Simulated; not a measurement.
# C11H13FTi: one molecule under many settings

Aim: run C11H13FTi under a spread of inputs, and see what each costs and gives.

Computed with an electronic-structure code, Gaussian basis. Level: the settings change from run to run.

### 1 The molecule

The geometry comes from an earlier relaxation with PBE0-D4 in a triple-zeta def2 set; it is a stationary point, not always the lowest conformer.

SMILES `[CH3][Ti]12345678([F])([C@H]9[C@@H]1[C@@H]2[C@@H]3[C@H]94)[C@H]1[C@@H]5[C@@H]6[C@@H]7[C@H]18`, 26 atoms, charge 0, spin multiplicity 1.

Atoms are counted from 1 here; the program's logs count them from 0.

Bond lengths: C1–Ti2 2.155 Å, C1–H14 1.091 Å, C1–H15 1.093 Å, C1–H16 1.093 Å, Ti2–F3 1.815 Å, Ti2–C4 2.410 Å, Ti2–C5 2.398 Å, Ti2–C6 2.386 Å, Ti2–C7 2.369 Å, Ti2–C8 2.411 Å, Ti2–C9 2.388 Å, Ti2–C10 2.392 Å, Ti2–C11 2.393 Å, Ti2–C12 2.397 Å, Ti2–C13 2.392 Å, C4–C5 1.415 Å, C4–C8 1.400 Å, C4–H17 1.079 Å and more. Angles: Ti2–C1–H14 108.5°, Ti2–C1–H15 107.3°, Ti2–C1–H16 115.2°, H14–C1–H15 108.4°, H14–C1–H16 108.6°, H15–C1–H16 108.7°, C1–Ti2–F3 94.2°, C1–Ti2–C4 82.9°, C1–Ti2–C5 77.0°, C1–Ti2–C6 106.0°, C1–Ti2–C7 133.8°, C1–Ti2–C8 115.7°, C1–Ti2–C9 125.2°, C1–Ti2–C10 129.3°, C1–Ti2–C11 96.3°, C1–Ti2–C12 74.4°, C1–Ti2–C13 91.0°, F3–Ti2–C4 88.3° and more.

### 2 BLYP/def2-mTZVPP

Set apart from the defaults: charge -1, multiplicity 2, D4 dispersion.

The input, in.yaml:

```yaml
crystal:
  periodic: [false, false, false]
  atoms:
    - {symbol: C, position_ang: [-1.284551, -1.799784, -0.083155]}
    - {symbol: Ti, position_ang: [-0.008922, -0.133896, 0.407038]}
    - {symbol: F, position_ang: [0.060001, -0.536278, 2.175176]}
    - {symbol: C, position_ang: [-2.112249, 0.971435, 0.812587]}
    - {symbol: C, position_ang: [-1.918087, 0.921320, -0.588025]}
    - {symbol: C, position_ang: [-0.795787, 1.703694, -0.896495]}
    - {symbol: C, position_ang: [-0.277197, 2.218550, 0.317042]}
    - {symbol: C, position_ang: [-1.114246, 1.784460, 1.362148]}
    - {symbol: C, position_ang: [2.371945, -0.225116, 0.564937]}
    - {symbol: C, position_ang: [2.065482, 0.526904, -0.583637]}
    - {symbol: C, position_ang: [1.418737, -0.325525, -1.503730]}
    - {symbol: C, position_ang: [1.338038, -1.605707, -0.922146]}
    - {symbol: C, position_ang: [1.923890, -1.542515, 0.355449]}
    - {symbol: H, position_ang: [-2.235418, -1.673175, 0.437292]}
    - {symbol: H, position_ang: [-0.800059, -2.702153, 0.297115]}
    - {symbol: H, position_ang: [-1.486396, -1.933650, -1.148486]}
    - {symbol: H, position_ang: [-2.863686, 0.432585, 1.368315]}
    - {symbol: H, position_ang: [-2.523131, 0.371384, -1.291409]}
    - {symbol: H, position_ang: [-0.389328, 1.871898, -1.881278]}
    - {symbol: H, position_ang: [0.584799, 2.858693, 0.423016]}
    - {symbol: H, position_ang: [-0.952880, 1.959750, 2.414474]}
    - {symbol: H, position_ang: [2.815790, 0.154324, 1.473073]}
    - {symbol: H, position_ang: [2.281745, 1.573016, -0.733162]}
    - {symbol: H, position_ang: [1.050663, -0.051103, -2.480336]}
    - {symbol: H, position_ang: [0.898302, -2.478239, -1.376513]}
    - {symbol: H, position_ang: [1.952545, -2.340853, 1.080722]}
basis:
  gaussian: {orbitals: def2-mTZVPP}
total_charge: -1
magnetization: {spin_polarized: true, initial_magnetization: 1}
hamiltonian: {xc: {name: BLYP}, dispersion: d4}
output: {forces: true}
```

Started as:

```console
$ dft run in.yaml --threads 11 --pin off --events-out ev --progress --plain --max-ram 110592MiB --backend cuda --devices 0, --max-vram 75GiB
```

What it wrote, cut to the lines that bear on the results:

```text
Functional definition: BLYP
  name "BLYP"
  cite "Becke, Phys. Rev. A 38, 3098 (1988) doi:10.1103/PhysRevA.38.3098"
  cite "Lee, Yang & Parr, Phys. Rev. B 37, 785 (1988) doi:10.1103/PhysRevB.37.785"
[...]
3272 factors; their error is unknown
[...]
mean field -37452.96317137 eV, -1376.3710100175 hartree, gradient 1.3e-5 eV, S^2 0.752651; 6 other end points of the search recorded, 0 dependent functions left out
[...]
reference -37452.96367159 eV, -1376.3710284002 hartree; 56, 55 occupied and 275, 276 virtual orbitals, 3272 factors
Total energy: -37454.97604089 eV, -1376.4449816083 hartree
Atom 0 at    -1.284551    -1.799784    -0.083155 Å, force    -0.320601    -0.557133     0.154851 eV/Å
Atom 1 at    -0.008922    -0.133896     0.407038 Å, force     0.266242     0.999796    -1.940897 eV/Å
Atom 2 at     0.060001    -0.536278     2.175176 Å, force    -0.125241    -0.958897     2.720389 eV/Å
Atom 3 at    -2.112249     0.971435     0.812587 Å, force    -0.778324    -0.248560     0.304041 eV/Å
Atom 4 at    -1.918087     0.921320    -0.588025 Å, force    -0.442427    -0.049583    -0.624693 eV/Å
Atom 5 at    -0.795787     1.703694    -0.896495 Å, force    -0.044285     0.559924    -0.498049 eV/Å
Atom 6 at    -0.277197     2.218550     0.317042 Å, force     0.106434     0.751649     0.080080 eV/Å
Atom 7 at    -1.114246     1.784460     1.362148 Å, force     0.201411     0.739804     0.625854 eV/Å
[...]
Atom 10 at     1.418737    -0.325525    -1.503730 Å, force     0.215216    -0.191333    -0.882790 eV/Å
Atom 11 at     1.338038    -1.605707    -0.922146 Å, force     0.209333    -0.485930    -0.461552 eV/Å
Atom 12 at     1.923890    -1.542515     0.355449 Å, force     0.206117    -0.780575     0.127573 eV/Å
Atom 13 at    -2.235418    -1.673175     0.437292 Å, force    -0.287453    -0.119441     0.128131 eV/Å
Atom 14 at    -0.800059    -2.702153     0.297115 Å, force    -0.031822    -0.355611     0.109610 eV/Å
Atom 15 at    -1.486396    -1.933650    -1.148486 Å, force    -0.077510    -0.082590    -0.298197 eV/Å
Atom 16 at    -2.863686     0.432585     1.368315 Å, force    -0.107131    -0.136417     0.094666 eV/Å
Atom 17 at    -2.523131     0.371384    -1.291409 Å, force    -0.085251    -0.129805    -0.135348 eV/Å
Atom 18 at    -0.389328     1.871898    -1.881278 Å, force     0.118567    -0.020874    -0.178070 eV/Å
Atom 19 at     0.584799     2.858693     0.423016 Å, force     0.200261     0.082982     0.020701 eV/Å
Atom 20 at    -0.952880     1.959750     2.414474 Å, force     0.066967     0.011762     0.185012 eV/Å
Atom 21 at     2.815790     0.154324     1.473073 Å, force     0.078404     0.070386     0.162814 eV/Å
Atom 22 at     2.281745     1.573016    -0.733162 Å, force    -0.003870     0.215534    -0.020676 eV/Å
Atom 23 at     1.050663    -0.051103    -2.480336 Å, force    -0.111503     0.045364    -0.172677 eV/Å
Atom 24 at     0.898302    -2.478239    -1.376513 Å, force    -0.128307    -0.147341    -0.069336 eV/Å
Atom 25 at     1.952545    -2.340853     1.080722 Å, force    -0.049328    -0.139470     0.137150 eV/Å
Dipole moment:     0.213484     0.406718    -0.347008 e Å
```

Wall time 3.8 s (1 × H100 with 11 threads of AMD EPYC 7R13, shared host).

Largest force 2.887 eV/Å, ⟨S²⟩ 0.753.

### 3 BHLYP/x2c-TZVPPall

Set apart from the defaults: atoms shaken by 0.03 Å, a point charge of 2.00 e beside it, the search for lower states set to full.

The input, in.yaml:

```yaml
crystal:
  periodic: [false, false, false]
  atoms:
    - {symbol: C, position_ang: [-1.230209, -1.827512, -0.070295]}
    - {symbol: Ti, position_ang: [-0.023080, -0.092063, 0.435958]}
    - {symbol: F, position_ang: [0.062182, -0.529266, 2.173770]}
    - {symbol: C, position_ang: [-2.119656, 0.946678, 0.758433]}
    - {symbol: C, position_ang: [-1.943507, 0.912282, -0.611522]}
    - {symbol: C, position_ang: [-0.824207, 1.709016, -0.873979]}
    - {symbol: C, position_ang: [-0.320063, 2.229884, 0.372480]}
    - {symbol: C, position_ang: [-1.158260, 1.795062, 1.379084]}
    - {symbol: C, position_ang: [2.341765, -0.247245, 0.527711]}
    - {symbol: C, position_ang: [2.095563, 0.508549, -0.599587]}
    - {symbol: C, position_ang: [1.442815, -0.278451, -1.541910]}
    - {symbol: C, position_ang: [1.387967, -1.559300, -0.902042]}
    - {symbol: C, position_ang: [1.960744, -1.584132, 0.363200]}
    - {symbol: H, position_ang: [-2.229317, -1.683147, 0.447415]}
    - {symbol: H, position_ang: [-0.839543, -2.708421, 0.275713]}
    - {symbol: H, position_ang: [-1.511527, -1.893865, -1.164061]}
    - {symbol: H, position_ang: [-2.852753, 0.444596, 1.351460]}
    - {symbol: H, position_ang: [-2.554107, 0.401276, -1.275230]}
    - {symbol: H, position_ang: [-0.366958, 1.873286, -1.882646]}
    - {symbol: H, position_ang: [0.529662, 2.870880, 0.419474]}
    - {symbol: H, position_ang: [-0.978516, 1.894670, 2.372646]}
    - {symbol: H, position_ang: [2.806687, 0.148069, 1.441133]}
    - {symbol: H, position_ang: [2.291638, 1.529645, -0.756425]}
    - {symbol: H, position_ang: [1.062899, -0.075752, -2.503714]}
    - {symbol: H, position_ang: [0.953925, -2.419672, -1.336180]}
    - {symbol: H, position_ang: [1.946259, -2.324523, 1.106531]}
basis:
  gaussian: {orbitals: x2c-TZVPPall, point_charges: [{charge: 2.00, position_ang: [5.709, -0.245, -0.112]}]}
hamiltonian: {xc: {name: BHLYP}}
scf: {lower_state_search: full}
```

Same command.

What it wrote, cut to the lines that bear on the results:

```text
Functional definition: BHLYP
  name "BHLYP"
  cite "Becke, J. Chem. Phys. 98, 1372 (1993) doi:10.1063/1.464304"
  cite "Becke, Phys. Rev. A 38, 3098 (1988) doi:10.1103/PhysRevA.38.3098"
  cite "Lee, Yang & Parr, Phys. Rev. B 37, 785 (1988) doi:10.1103/PhysRevB.37.785"
[...]
3928 factors; their error is unknown
[...]
mean field -37575.91580928 eV, -1380.8894361205 hartree, gradient 4.5e-5 eV, S^2 0.000000; 3 other end points of the search recorded, 0 dependent functions left out
reference -37575.91608086 eV, -1380.8894461009 hartree; 55, 55 occupied and 563, 563 virtual orbitals, 3928 factors
Total energy: -37575.91608086 eV, -1380.8894461009 hartree
Relativity: scalar
```

Run time: 5.5 s. Hardware: 1 × H100 with 11 threads of AMD EPYC 7R13, shared host.

### 4 PBE0-DH/aug-cc-pVDZ

The input, in.yaml:

```yaml
crystal:
  periodic: [false, false, false]
  atoms:
    - {symbol: C, position_ang: [-1.284551, -1.799784, -0.083155]}
    - {symbol: Ti, position_ang: [-0.008922, -0.133896, 0.407038]}
    - {symbol: F, position_ang: [0.060001, -0.536278, 2.175176]}
    - {symbol: C, position_ang: [-2.112249, 0.971435, 0.812587]}
    - {symbol: C, position_ang: [-1.918087, 0.921320, -0.588025]}
    - {symbol: C, position_ang: [-0.795787, 1.703694, -0.896495]}
    - {symbol: C, position_ang: [-0.277197, 2.218550, 0.317042]}
    - {symbol: C, position_ang: [-1.114246, 1.784460, 1.362148]}
    - {symbol: C, position_ang: [2.371945, -0.225116, 0.564937]}
    - {symbol: C, position_ang: [2.065482, 0.526904, -0.583637]}
    - {symbol: C, position_ang: [1.418737, -0.325525, -1.503730]}
    - {symbol: C, position_ang: [1.338038, -1.605707, -0.922146]}
    - {symbol: C, position_ang: [1.923890, -1.542515, 0.355449]}
    - {symbol: H, position_ang: [-2.235418, -1.673175, 0.437292]}
    - {symbol: H, position_ang: [-0.800059, -2.702153, 0.297115]}
    - {symbol: H, position_ang: [-1.486396, -1.933650, -1.148486]}
    - {symbol: H, position_ang: [-2.863686, 0.432585, 1.368315]}
    - {symbol: H, position_ang: [-2.523131, 0.371384, -1.291409]}
    - {symbol: H, position_ang: [-0.389328, 1.871898, -1.881278]}
    - {symbol: H, position_ang: [0.584799, 2.858693, 0.423016]}
    - {symbol: H, position_ang: [-0.952880, 1.959750, 2.414474]}
    - {symbol: H, position_ang: [2.815790, 0.154324, 1.473073]}
    - {symbol: H, position_ang: [2.281745, 1.573016, -0.733162]}
    - {symbol: H, position_ang: [1.050663, -0.051103, -2.480336]}
    - {symbol: H, position_ang: [0.898302, -2.478239, -1.376513]}
    - {symbol: H, position_ang: [1.952545, -2.340853, 1.080722]}
basis:
  gaussian: {orbitals: aug-cc-pVDZ}
hamiltonian: {xc: {name: PBE0-DH}}
output: {forces: true}
```

Same command.

What it wrote, cut to the lines that bear on the results:

```text
Functional definition: PBE0-DH
  name "PBE0-DH"
  cite "Brémond & Adamo, J. Chem. Phys. 135, 024106 (2011) doi:10.1063/1.3604569"
  cite "Perdew, Burke & Ernzerhof, Phys. Rev. Lett. 77, 3865 (1996) doi:10.1103/PhysRevLett.77.3865"
[...]
4524 factors; integrals over basis functions are off by at most 9.0e-4 eV
[...]
mean field -37422.96934812 eV, -1375.2687573436 hartree, gradient 1.2e-6 eV, S^2 0.000000; 0 other end points of the search recorded, 0 dependent functions left out
17 core orbitals not correlated: weight in the atoms' cores, before any rotation towards them, 1.000 or more for the frozen orbitals, at most 0.000 for the correlated occupied ones
reference -37422.96941237 eV, -1375.2687597050 hartree; 38, 38 occupied and 397, 397 virtual orbitals, 4524 factors
second order -76.32071539 eV of doubles, -0.00000000 eV of singles
[...]
Atom 16 at    -2.863686     0.432585     1.368315 Å, force    -0.097449    -0.072742     0.073994 eV/Å
Atom 17 at    -2.523131     0.371384    -1.291409 Å, force    -0.084072    -0.081220    -0.093831 eV/Å
Atom 18 at    -0.389328     1.871898    -1.881278 Å, force     0.056020     0.023652    -0.136269 eV/Å
Atom 19 at     0.584799     2.858693     0.423016 Å, force     0.115654     0.090090     0.015190 eV/Å
Atom 20 at    -0.952880     1.959750     2.414474 Å, force     0.022515     0.018856     0.137937 eV/Å
Atom 21 at     2.815790     0.154324     1.473073 Å, force     0.053104     0.048497     0.120266 eV/Å
Atom 22 at     2.281745     1.573016    -0.733162 Å, force     0.030586     0.143746    -0.020110 eV/Å
Atom 23 at     1.050663    -0.051103    -2.480336 Å, force    -0.047238     0.036529    -0.130469 eV/Å
Atom 24 at     0.898302    -2.478239    -1.376513 Å, force    -0.064735    -0.118570    -0.057582 eV/Å
Atom 25 at     1.952545    -2.340853     1.080722 Å, force     0.001286    -0.100353     0.099187 eV/Å
Dipole moment:     0.141233     0.314218    -0.411660 e Å
```

Wall time 9 s (1 × H100 with 11 threads of AMD EPYC 7R13, shared host); peak host memory 5.8 GiB.

Largest force 0.323 eV/Å, dipole 2.58 D.

### 5 SVWN5/def2-TZVPD

in.yaml, as its differences from that of step 4:

```diff
@@ -30,4 +30,3 @@
 basis:
-  gaussian: {orbitals: aug-cc-pVDZ}
-hamiltonian: {xc: {name: PBE0-DH}}
-output: {forces: true}
+  gaussian: {orbitals: def2-TZVPD}
+hamiltonian: {xc: {name: SVWN5}}
```

The command is unchanged.

What it wrote:

```text
Functional definition: SVWN5
  name "SVWN5"
  cite "Dirac, Proc. Camb. Phil. Soc. 26, 376 (1930) doi:10.1017/S0305004100016108"
  cite "Slater, Phys. Rev. 81, 385 (1951) doi:10.1103/PhysRev.81.385"
  cite "Vosko, Wilk & Nusair, Can. J. Phys. 58, 1200 (1980) doi:10.1139/p80-159"
  exchange = slater_x
  correlation = vwn5_c
3200 factors; their error is unknown
mean field evaluation 1: about -37239.3918 eV, gradient 1.3e2 eV
mean field evaluation 2: about -36828.4788 eV, gradient 5.2e2 eV
mean field evaluation 4: about -37161.9467 eV, gradient 3.0e2 eV
mean field evaluation 8: about -37280.9433 eV, gradient 1.0e0 eV
mean field -37280.94479774 eV, -1370.0494513850 hartree, gradient 9.0e-6 eV, S^2 0.000000; 0 other end points of the search recorded, 0 dependent functions left out
reference -37280.94487799 eV, -1370.0494543342 hartree; 55, 55 occupied and 557, 557 virtual orbitals, 3200 factors
Total energy: -37280.94487799 eV, -1370.0494543342 hartree
```

Wall time 2.5 s (1 × H100 with 11 threads of AMD EPYC 7R13, shared host).

### 6 PBE0/def2-mTZVP

Options: unrestricted orbitals, D3(BJ) dispersion, high accuracy.

in.yaml, as its differences from that of step 5:

```diff
@@ -30,3 +30,5 @@
 basis:
-  gaussian: {orbitals: def2-TZVPD}
-hamiltonian: {xc: {name: SVWN5}}
+  gaussian: {orbitals: def2-mTZVP}
+magnetization: {spin_polarized: true, initial_magnetization: 0}
+hamiltonian: {xc: {name: PBE0}, dispersion: d3bj}
+accuracy: high
```

The command is unchanged.

What it wrote:

```text
Functional definition: PBE0
  name "PBE0"
  cite "Adamo & Barone, J. Chem. Phys. 110, 6158 (1999) doi:10.1063/1.478522"
  cite "Perdew, Burke & Ernzerhof, Phys. Rev. Lett. 77, 3865 (1996) doi:10.1103/PhysRevLett.77.3865"
  parent pbe
  parameter a = 0.25
  parameter kappa = 0.804
  parameter beta = 0.06672455060314922
  exchange = (1 - a)*pbe_x(kappa = kappa, mu = beta*pi^2/3) + a*exact_x
  correlation = pbe_c(beta = beta)
6523 factors; integrals over basis functions are off by at most 6.6e-8 eV
mean field evaluation 1: about -37407.7387 eV, gradient 7.8e1 eV
mean field evaluation 2: about -37041.5008 eV, gradient 3.6e2 eV
mean field evaluation 4: about -37425.3763 eV, gradient 5.5e1 eV
mean field evaluation 8: about -37435.5554 eV, gradient 9.9e-1 eV
mean field evaluation 16: about -37435.7083 eV, gradient 1.5e-3 eV
mean field -37435.70828482 eV, -1375.7369046327 hartree, gradient 6.1e-8 eV, S^2 0.000000; 0 other end points of the search recorded, 0 dependent functions left out
reference -37435.70828935 eV, -1375.7369047991 hartree; 55, 55 occupied and 245, 245 virtual orbitals, 6523 factors
Total energy: -37436.56508507 eV, -1375.7683914612 hartree
```

It took 6 s on 1 × H100 with 11 threads of AMD EPYC 7R13, shared host.

⟨S²⟩ 0.000.

### 7 B2GP-PLYP/x2c-TZVPPall

Set apart from the defaults: charge -1, multiplicity 2, atoms shaken by 0.03 Å, a point charge of -1.00 e beside it.

The input, in.yaml:

```yaml
crystal:
  periodic: [false, false, false]
  atoms:
    - {symbol: C, position_ang: [-1.264689, -1.782817, -0.040571]}
    - {symbol: Ti, position_ang: [-0.027798, -0.131328, 0.406220]}
    - {symbol: F, position_ang: [0.037249, -0.567929, 2.188152]}
    - {symbol: C, position_ang: [-2.177314, 0.979635, 0.796187]}
    - {symbol: C, position_ang: [-1.889642, 0.923785, -0.597008]}
    - {symbol: C, position_ang: [-0.789222, 1.737025, -0.812975]}
    - {symbol: C, position_ang: [-0.261410, 2.224757, 0.285449]}
    - {symbol: C, position_ang: [-1.130051, 1.748252, 1.367925]}
    - {symbol: C, position_ang: [2.375361, -0.212420, 0.543987]}
    - {symbol: C, position_ang: [2.073318, 0.480407, -0.596371]}
    - {symbol: C, position_ang: [1.419115, -0.337288, -1.501400]}
    - {symbol: C, position_ang: [1.331440, -1.602570, -1.010136]}
    - {symbol: C, position_ang: [1.907010, -1.565944, 0.337402]}
    - {symbol: H, position_ang: [-2.207284, -1.725873, 0.437733]}
    - {symbol: H, position_ang: [-0.795103, -2.688992, 0.316428]}
    - {symbol: H, position_ang: [-1.470969, -1.936643, -1.078574]}
    - {symbol: H, position_ang: [-2.904268, 0.477238, 1.376503]}
    - {symbol: H, position_ang: [-2.509143, 0.393494, -1.253978]}
    - {symbol: H, position_ang: [-0.374737, 1.896305, -1.857620]}
    - {symbol: H, position_ang: [0.615595, 2.878549, 0.433995]}
    - {symbol: H, position_ang: [-0.977354, 1.967087, 2.336557]}
    - {symbol: H, position_ang: [2.786206, 0.166362, 1.470025]}
    - {symbol: H, position_ang: [2.277182, 1.624140, -0.663624]}
    - {symbol: H, position_ang: [1.063659, -0.030117, -2.469456]}
    - {symbol: H, position_ang: [0.927437, -2.448373, -1.429443]}
    - {symbol: H, position_ang: [1.947322, -2.321989, 1.113858]}
basis:
  gaussian: {orbitals: x2c-TZVPPall, point_charges: [{charge: -1.00, position_ang: [5.741, -0.228, 0.958]}]}
total_charge: -1
magnetization: {spin_polarized: true, initial_magnetization: 1}
hamiltonian: {xc: {name: B2GP-PLYP}}
output: {forces: true}
```

The command is unchanged.

What it wrote, cut to the lines that bear on the results:

```text
Functional definition: B2GP-PLYP
  name "B2GP-PLYP"
  cite "Karton, Tarnopolsky, Lamère, Schatz & Martin, J. Phys. Chem. A 112, 12868 (2008) doi:10.1021/jp801805p"
  cite "Becke, Phys. Rev. A 38, 3098 (1988) doi:10.1103/PhysRevA.38.3098"
  cite "Lee, Yang & Parr, Phys. Rev. B 37, 785 (1988) doi:10.1103/PhysRevB.37.785"
[...]
3762 factors; integrals over basis functions are off by at most 1.1e-3 eV
[...]
mean field -37532.20130628 eV, -1379.2829577659 hartree, gradient 8.4e-6 eV, S^2 0.755394; 8 other end points of the search recorded, 0 dependent functions left out
17 core orbitals not correlated: weight in the atoms' cores, before any rotation towards them, 1.000 or more for the frozen orbitals, at most 0.000 for the correlated occupied ones
reference -37532.20148801 eV, -1379.2829644446 hartree; 39, 38 occupied and 562, 563 virtual orbitals, 3762 factors
[...]
Atom 16 at    -2.904268     0.477238     1.376503 Å, force    -0.504318    -0.548636     0.103761 eV/Å
Atom 17 at    -2.509143     0.393494    -1.253978 Å, force    -0.265029    -0.459329    -1.111073 eV/Å
Atom 18 at    -0.374737     1.896305    -1.857620 Å, force    -0.494286    -0.261233     1.537170 eV/Å
Atom 19 at     0.615595     2.878549     0.433995 Å, force    -0.772524    -0.694906    -0.252565 eV/Å
Atom 20 at    -0.977354     1.967087     2.336557 Å, force     0.443020     0.426724     3.114644 eV/Å
Atom 21 at     2.786206     0.166362     1.470025 Å, force     0.192050    -0.139175    -0.435048 eV/Å
Atom 22 at     2.277182     1.624140    -0.663624 Å, force    -0.436322    -2.436661    -0.280401 eV/Å
Atom 23 at     1.063659    -0.030117    -2.469456 Å, force    -0.025700     0.043618    -0.088630 eV/Å
Atom 24 at     0.927437    -2.448373    -1.429443 Å, force    -0.954464    -1.469436    -0.963978 eV/Å
Atom 25 at     1.947322    -2.321989     1.113858 Å, force    -0.151830     0.023169    -0.504164 eV/Å
Dipole moment:     0.945468     0.510589    -0.289032 e Å
```

It took 21 s on 1 × H100 with 11 threads of AMD EPYC 7R13, shared host; peak host memory 8.2 GiB.

Largest force 7.163 eV/Å, ⟨S²⟩ 0.755.

(Part 1 of 2 ends here.)
